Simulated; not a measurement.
# NiHO2: what changed settings do, part 3 of 3

Aim: change settings of a sound input for NiHO2 at random, sound and unsound, see how each run ends, and step back from each failure until it runs.

DFT PBE, scalar-relativistic, plane waves, PAW for the reference; the trials change it, as their inputs show.

These settings were drawn at random to show what each does; none of the numbers is a converged property of the crystal.

The input of step 2, to which the differences refer:

```yaml
crystal:
  lattice:
    - [2.9785592401, 0.0, 0.0]
    - [-1.4892796201, 2.5795079686, 0.0]
    - [0.0, 0.0, 4.5792495831]
  atoms:
    - { symbol: Ni, position: [0.33333333, 0.66666667, 0.007101], spin: 2.0 }
    - { symbol: H, position: [0.66666667, 0.33333333, 0.443563] }
    - { symbol: O, position: [0.0, 0.0, 0.790532], spin: -1.0 }
    - { symbol: O, position: [0.66666667, 0.33333333, 0.228834] }
basis:
  ecutwfc: 420
kpoints:
  mp_grid: { grid: [6, 6, 4] }
hamiltonian:
  xc: pbe
scf:
  occupations: { method: gaussian, width: 0.1 }
  lower_state_search: "off"
output:
  forces: true
  stress: true
  eigenvalues: true
  populations: true
magnetization:
  spin_polarized: true
```

## Step 8: Trial 4, with the wavefunction cutoff set back

File input.yaml:

```yaml
crystal:
  lattice:
    - [2.9785592401, 0.0, 0.0]
    - [-1.4892796201, 2.5795079686, 0.0]
    - [0.0, 0.0, 4.5792495831]
  atoms:
    - { symbol: Ni, position: [0.3333333333, 0.6666666667, 0.007101], spin: 0.88 }
    - { symbol: H, position: [0.6666666667, 0.3333333333, 0.443563] }
    - { symbol: O, position: [0.0, 0.0, 0.790532] }
    - { symbol: O, position: [0.6666666667, 0.3333333333, 0.228834] }
basis:
  ecutwfc: 420
kpoints:
  mp_grid: { grid: [6, 6, 4] }
hamiltonian:
  xc: blyp
scf:
  occupations: { method: gaussian, width: 0.1 }
  lower_state_search: "off"
  max_iter: 100
output:
  forces: true
  stress: true
  eigenvalues: true
  populations: true
magnetization:
  spin_polarized: true
```

Run with:

```sh
> dft run input.yaml --threads 1 --pin off --max-ram 1331MiB --backend cpu --events-out ev --progress --plain --runs-dir out
```

Output:

```text
Warning: RAYON_NUM_THREADS=1 ignored (pool sized by the plan → 1); use --threads N
Engine: dft, x86_64-unknown-linux-gnu
Pseudopotentials: kind: paw
Pseudopotential: Ni, paw, valence charge 18, recommended cutoff 420 eV (normal), Ni.paw
Pseudopotential: H, paw, valence charge 1, recommended cutoff 420 eV (normal), H.paw
Pseudopotential: O, paw, valence charge 6, recommended cutoff 420 eV (normal), O.paw
Functional definition: BLYP
  parameter beta = 0.0042
  parameter a = 0.04918
  parameter b = 0.132
  parameter c = 0.2533
  parameter d = 0.349
  exchange = b88_x(beta = beta)
  correlation = lyp_c(a = a, b = b, c = c, d = d)
Crystal: 4 atoms, lattice volume = 35.183 Å³
Basis set: ecut = 420 eV, 687 PW (Γ), exchange–correlation on 40×40×64 points (8 copies of the dense FFT grid, shifted against one another)
Bands: 20, of which v1, the nominal top of the filled ones, is band 16 counted from 1 (15 counted from 0)
Symmetry: 6 space group operations
Space group: P3m1 (ITA 156), of the structure as read, at distance tolerance 3.3e-5 Å
Magnetic group: BNS 156.49 (UNI 1279), of the structure as read, at distance tolerance 3.3e-5 Å
k-points: 24 of 144 (time reversal used)
Non-local potential: Ni, projectors of the file, l = 0: 3, l = 1: 2, l = 2: 3, l = 3: 1
Non-local potential: H, projectors of the file, l = 0: 2, l = 1: 1
Non-local potential: O, projectors of the file, l = 0: 2, l = 1: 2, l = 2: 1
PAW form: soft (Blöchl's): semilocal exchange-correlation on the pseudo side does not see the compensation charge
PAW frozen core: Ni, regenerated for the run's functional, and the local potential with it (the file was generated under x = pbe(κ = 0.804, μ = 0.2195149727645171), c = pbe(β = 0.06672455060314922))
PAW frozen core: O, regenerated for the run's functional, and the local potential with it (the file was generated under x = pbe(κ = 0.804, μ = 0.2195149727645171), c = pbe(β = 0.06672455060314922))
PAW one-centre angular grid: Ni, 590 points (default); XC on 64 Gauss nodes
PAW one-centre angular grid: H, 110 points (default); XC on 64 Gauss nodes
PAW one-centre angular grid: O, 110 points (default); XC on 64 Gauss nodes
Initial density: superposition of atomic densities (chi_scale 0.1, normalization cell, long waves kept (reshape's long-wave potential 0.17 eV rms))
Starting moments: Σ|m| = 0.88 μB on 1 of 4 sites
Initial wavefunctions: pseudopotential atomic-orbital guess
Functional: x = b88, c = lyp
SCF iter   1: F=—  HF=-7009.206976 eV  |F-HF|=—  |Δ(HF+E_count)|=         —  Δρ=2.81e-1 (↑1.65e-1 ↓2.81e-1)  dr2=6.05e1  dr2_m=1.17e0  M=0.342 μB ∫|m|=0.348 μB  β_m=0.30  ethr=3.10e-3  ⟨swp⟩=4.6  Hψ=3940  notcnv=0
preconditioner: auto → none  [metal: Δε(μ)=0.017 eV  Ē_g=14.498 eV  σ=0.100 eV  W_gap=0.10  n_scr=8 (ndim 8)  ℏωp=30.0 eV  f_vac=0.018  D(μ)=5.29/eV (n_scr^D=96)  sad-step TF]
SCF iter   2: F=—  HF=-7002.715823 eV  |F-HF|=—  |Δ(HF+E_count)|=    6.49e0  Δρ=9.97e-2 (↑7.92e-2 ↓9.97e-2)  dr2=6.50e0  dr2_m=1.34e-1  M=0.894 μB ∫|m|=0.897 μB  β_m=1.00  ethr=3.10e-3  ⟨swp⟩=3.9  Hψ=2738  notcnv=0  defer=6
SCF iter   3: F=—  HF=-7001.141200 eV  |F-HF|=—  |Δ(HF+E_count)|=    1.57e0  Δρ=3.37e-2 (↑3.37e-2 ↓3.35e-2)  dr2=6.78e-1  dr2_m=1.24e-2  M=0.965 μB ∫|m|=0.975 μB  β_m=1.00  ethr=3.10e-3  ⟨swp⟩=3.0  Hψ=2376  notcnv=0  defer=5
SCF iter   4: F=—  HF=-7001.056263 eV  |F-HF|=—  |Δ(HF+E_count)|=   8.49e-2  Δρ=2.18e-2 (↑2.11e-2 ↓2.18e-2)  dr2=2.85e-1  dr2_m=3.35e-3  M=0.992 μB ∫|m|=1.008 μB  β_m=1.00  ethr=2.19e-3  ⟨swp⟩=2.4  Hψ=1808  notcnv=0  defer=9
SCF iter   5: F=—  HF=-7001.089844 eV  |F-HF|=—  |Δ(HF+E_count)|=   3.36e-2  Δρ=1.35e-2 (↑1.12e-2 ↓1.35e-2)  dr2=6.22e-2  dr2_m=3.32e-3  M=1.000 μB ∫|m|=1.018 μB  β_m=1.00  ethr=9.20e-4  ⟨swp⟩=2.6  Hψ=1618  notcnv=0  defer=13
SCF iter   6: F=—  HF=-7001.147780 eV  |F-HF|=—  |Δ(HF+E_count)|=   5.79e-2  Δρ=9.01e-3 (↑4.83e-3 ↓9.01e-3)  dr2=4.48e-2  dr2_m=1.85e-3  M=1.000 μB ∫|m|=1.020 μB  β_m=1.00  ethr=2.01e-4  ⟨swp⟩=2.2  Hψ=1757  notcnv=0  defer=19
SCF iter   7: F=—  HF=-7001.165099 eV  |F-HF|=—  |Δ(HF+E_count)|=   1.73e-2  Δρ=2.80e-3 (↑1.51e-3 ↓2.80e-3)  dr2=4.54e-3  dr2_m=2.62e-4  M=1.000 μB ∫|m|=1.021 μB  β_m=1.00  ethr=1.44e-4  ⟨swp⟩=1.8  Hψ=1006  notcnv=0  defer=19
SCF iter   8: F=—  HF=-7001.172784 eV  |F-HF|=—  |Δ(HF+E_count)|=   7.68e-3  Δρ=2.02e-3 (↑6.59e-4 ↓2.02e-3)  dr2=1.64e-3  dr2_m=1.93e-4  M=1.000 μB ∫|m|=1.022 μB  β_m=0.30  ethr=1.47e-5  ⟨swp⟩=2.5  Hψ=1725  notcnv=0  defer=19
Mixer restart at iter 8: flushing history
spin-set hold released at iteration 8 (site moments contracting): the magnetisation degrees of freedom join the quasi-Newton model from the next iteration; the mixer history was flushed
SCF iter   9: F=—  HF=-7001.178246 eV  |F-HF|=—  |Δ(HF+E_count)|=   5.46e-3  Δρ=2.32e-3 (↑2.32e-3 ↓9.09e-4)  dr2=3.06e-3  dr2_m=1.89e-4  M=1.000 μB ∫|m|=1.023 μB  β_m=0.40  ethr=5.28e-6  ⟨swp⟩=2.0  Hψ=1548  notcnv=0  defer=19
SCF iter  10: F=—  HF=-7001.183828 eV  |F-HF|=—  |Δ(HF+E_count)|=   5.58e-3  Δρ=6.14e-3 (↑2.54e-3 ↓6.14e-3)  dr2=2.30e-2  dr2_m=1.09e-3  M=1.000 μB ∫|m|=1.024 μB  β_m=0.12  ethr=5.28e-6  ⟨swp⟩=2.0  Hψ=1753  notcnv=0  defer=19  recentre
SCF iter  11: F=—  HF=-7001.181937 eV  |F-HF|=—  |Δ(HF+E_count)|=   1.89e-3  Δρ=1.21e-3 (↑1.19e-3 ↓1.21e-3)  dr2=3.65e-5  dr2_m=4.46e-4  M=1.000 μB ∫|m|=1.024 μB  β_m=0.26  ethr=5.28e-6  ⟨swp⟩=2.4  Hψ=1809  notcnv=0  defer=19
SCF iter  12: F=—  HF=-7001.184142 eV  |F-HF|=—  |Δ(HF+E_count)|=   2.20e-3  Δρ=9.70e-4 (↑9.70e-4 ↓8.24e-4)  dr2=3.64e-4  dr2_m=1.82e-4  M=1.000 μB ∫|m|=1.026 μB  β_m=0.28  ethr=1.18e-7  ⟨swp⟩=2.8  Hψ=1863  notcnv=0  defer=19
SCF iter  13: F=—  HF=-7001.184217 eV  |F-HF|=—  |Δ(HF+E_count)|=   7.52e-5  Δρ=3.25e-4 (↑3.25e-4 ↓1.12e-4)  dr2=2.74e-5  dr2_m=1.32e-5  M=1.000 μB ∫|m|=1.027 μB  β_m=0.36  ethr=1.18e-7  ⟨swp⟩=2.2  Hψ=1678  notcnv=0  defer=19
SCF iter  14: F=—  HF=-7001.184198 eV  |F-HF|=—  |Δ(HF+E_count)|=   1.89e-5  Δρ=1.30e-4 (↑1.30e-4 ↓1.26e-4)  dr2=9.56e-7  dr2_m=5.02e-6  M=1.000 μB ∫|m|=1.027 μB  β_m=0.50  ethr=8.83e-8  ⟨swp⟩=2.0  Hψ=1537  notcnv=0  defer=19
SCF iter  15: F=—  HF=-7001.184201 eV  |F-HF|=—  |Δ(HF+E_count)|=   2.16e-6  Δρ=7.70e-5 (↑7.70e-5 ↓6.04e-5)  dr2=3.74e-7  dr2_m=1.40e-6  M=1.000 μB ∫|m|=1.027 μB  β_m=0.69  ethr=3.09e-9  ⟨swp⟩=2.0  Hψ=1439  notcnv=0  defer=19
SCF iter  16: F=—  HF=-7001.184201 eV  |F-HF|=—  |Δ(HF+E_count)|=   8.40e-7  Δρ=1.96e-5 (↑1.91e-5 ↓1.96e-5)  dr2=2.66e-7  dr2_m=6.40e-8  M=1.000 μB ∫|m|=1.027 μB  β_m=0.62  ethr=1.21e-9  ⟨swp⟩=2.6  Hψ=1751  notcnv=0  defer=19
iter 17 did not close the SCF: its close was put off for a magnetic moment that had not settled (scf_convergence_deferred on its scf_iter line)
SCF iter  17: F=-7001.184201 eV  HF=-7001.184201 eV  |F-HF|=2.25e-8  |Δ(HF+E_count)|=   4.45e-8  Δρ=7.91e-6 (↑6.77e-6 ↓7.91e-6)  dr2=3.08e-8  dr2_m=8.43e-9  M=1.000 μB ∫|m|=1.027 μB  β_m=0.78  ethr=3.23e-10  ⟨swp⟩=5.3  Hψ=4319  notcnv=0
SCF iter  18: F=-7001.184201 eV  HF=-7001.184201 eV  |F-HF|=7.28e-9  |Δ(HF+E_count)|=   3.85e-9  Δρ=3.56e-6 (↑2.07e-6 ↓3.56e-6)  dr2=7.25e-9  dr2_m=4.75e-10  M=1.000 μB ∫|m|=1.027 μB  ethr=9.94e-11  ⟨swp⟩=2.2  Hψ=3049  notcnv=0
SCF 1 converged in 18 iterations: F = -7001.184201 eV  dr2 = 7.25e-9
SCF converged after 18 iterations
Magnetization: 1.0000 μB (16.0000 up, 15.0000 down)
Absolute magnetization: 1.0267 μB (∫|ρ↑−ρ↓|, with the PAW one-centre terms)
Spin contamination: 0.0248 ħ² per cell (⟨S²⟩ above its minimum at these occupations)
Per-site moments (μB) at R_I (Å): [(0.8019817299351013, 0.8188709151811778), (0.0035782870855103196, 0.4056102945384105), (0.0893761589097692, 0.8188709151811778), (0.03224221326285676, 0.4056102945384105)]
Free energy (F): -7001.184201 eV
Harris-Foulkes:  -7001.184201 eV  (|F-HF|=7.28e-9)
Internal energy: -7001.174537 eV  (E = F + TS)
E sigma→0 (E₀):  -7001.179369 eV
Entropy (-TS):   -0.009665 eV (-2.416 meV/atom)
Fermi energy:    8.026865 eV
--- Per-component energies (eV) ---
  E_band       = -488.834997
  E_kinetic    = 637.245593
  E_local      = -5807.369905  (includes V_loc(G=0)·N_el)
  E_nonlocal   = 729.028578
  E_hartree    = 2420.791119
  E_xc         = -235.401643
  E_vxc        = -300.694140  (∫ρ·V_xc dr)
  E_paw        = -1958.570174  (= ΣΔE_a)
  E_vpaw       = -588.636638  (= ΣTr[D̂ρ^β])
  E_aug_tail   = 0.004447  (compensation charges beyond the density's cutoff)
  E_ewald      = -2786.911898
  E_core_change = 0.009346  (= ΣΔE_core)
  E_smearing   = -0.009665  (= −TS)
  E_closure    = -0.000000  (closes the sum)
  Σ components = -7001.184201   (vs F -7001.184201, Δ=0.00e0)
--- Forces (eV/Å), atoms counted from 1 ---
  atom   1  Ni     0.00000000     0.00000000    -0.48201283
  atom   2  H     -0.00000000    -0.00000000    -0.00564493
  atom   3  O     -0.00000000    -0.00000000     0.65687017
  atom   4  O      0.00000000     0.00000000    -0.16925867
  max |Σ_I F_I| component: 4.63e-5 eV/Å
--- Stress (GPa, compression-positive) ---
        0.207745       0.000000       0.000000
        0.000000       0.207745       0.000000
        0.000000       0.000000      -1.711239
  P = ⅓ Tr σ = -0.4319 GPa (-4.319 kbar)
--- Band table (eV; the first three rows and the last of 48) ---
  k-point 0 ↑: bands = ["-96.3502", "-56.8479", "-56.8479", "-56.6904", "-12.6108", "-9.8697", "-0.7190", "2.6111", "2.6111", "4.9623", "5.6261", "5.6261", "5.8441", "5.8441", "6.7752", "8.5574", "8.5574", "12.0797", "16.1762", "19.5238"]
  k-point 1 ↑: bands = ["-96.3502", "-56.8479", "-56.8479", "-56.6904", "-12.5392", "-10.0135", "-0.3779", "2.6259", "2.6259", "4.4459", "5.6207", "5.6207", "5.7984", "5.7984", "6.6991", "8.6036", "8.6036", "12.9760", "16.0715", "18.9507"]
  k-point 2 ↑: bands = ["-96.3502", "-56.8479", "-56.8479", "-56.6904", "-12.4603", "-10.1621", "0.0232", "2.6410", "2.6410", "3.8850", "5.6146", "5.6146", "5.7535", "5.7535", "6.6532", "8.6486", "8.6486", "14.4531", "15.2191", "18.5953"]
  k-point 23 ↓: bands = ["-95.2720", "-55.7898", "-55.7897", "-55.7127", "-11.7181", "-9.2751", "0.1019", "2.2879", "2.7742", "3.5061", "4.3248", "5.0213", "6.3595", "6.6169", "6.9298", "9.0303", "9.1840", "16.7874", "18.5023", "19.3815"]
--- Löwdin populations: 4 sites ---
  site symbol       q [e]    m [muB]
     0     Ni     16.8022     0.7711
     1      H      0.6027     0.0084
     2      O      6.7323     0.1308
     3      O      6.7216     0.0871
  spilling = 0.004555 (of n_electrons = 31.000000)
```

It took 14 s on 1 thread of an x86-64 CPU, shared host; peak memory 0.33 GiB.

The run converges in 18 SCF iterations on 24 irreducible k-points: pressure -0.43 GPa, largest force 0.657 eV/Å, no gap on the mesh, cell moment 1.00 μB. Forces of this functional on these PAW sets can be off by 10 %.

## Step 9: Summary of the trials

What follows sums up all 3 parts.

| trial | keys drawn | first outcome | set back | last run, energy against the reference (per atom) | its CPU time |
| --- | --- | --- | --- | --- | --- |
| 1 | the dispersion correction, the wavefunction cutoff, the k-points, the occupations, the spin settings, the functional, the grid and accuracy keys | converged | none | n/a | 7.7 s |
| 2 | the k-points, the search for lower states | converged | none | 341 meV | 3.9 s |
| 3 | the dispersion correction, the wavefunction cutoff, the k-points, the grid and accuracy keys | converged | none | n/a | 3.5 s |
| 4 | the wavefunction cutoff, the symmetry keys, the functional | refused | the symmetry keys, the wavefunction cutoff | n/a | 13 s |

Of the 4 drawn inputs in this table 3 converged at once. Energies (at zero smearing) are compared only where functional, U, dispersion, potentials, charge, fields and number of atoms are the reference's. Settings here are deliberately varied, not converged.
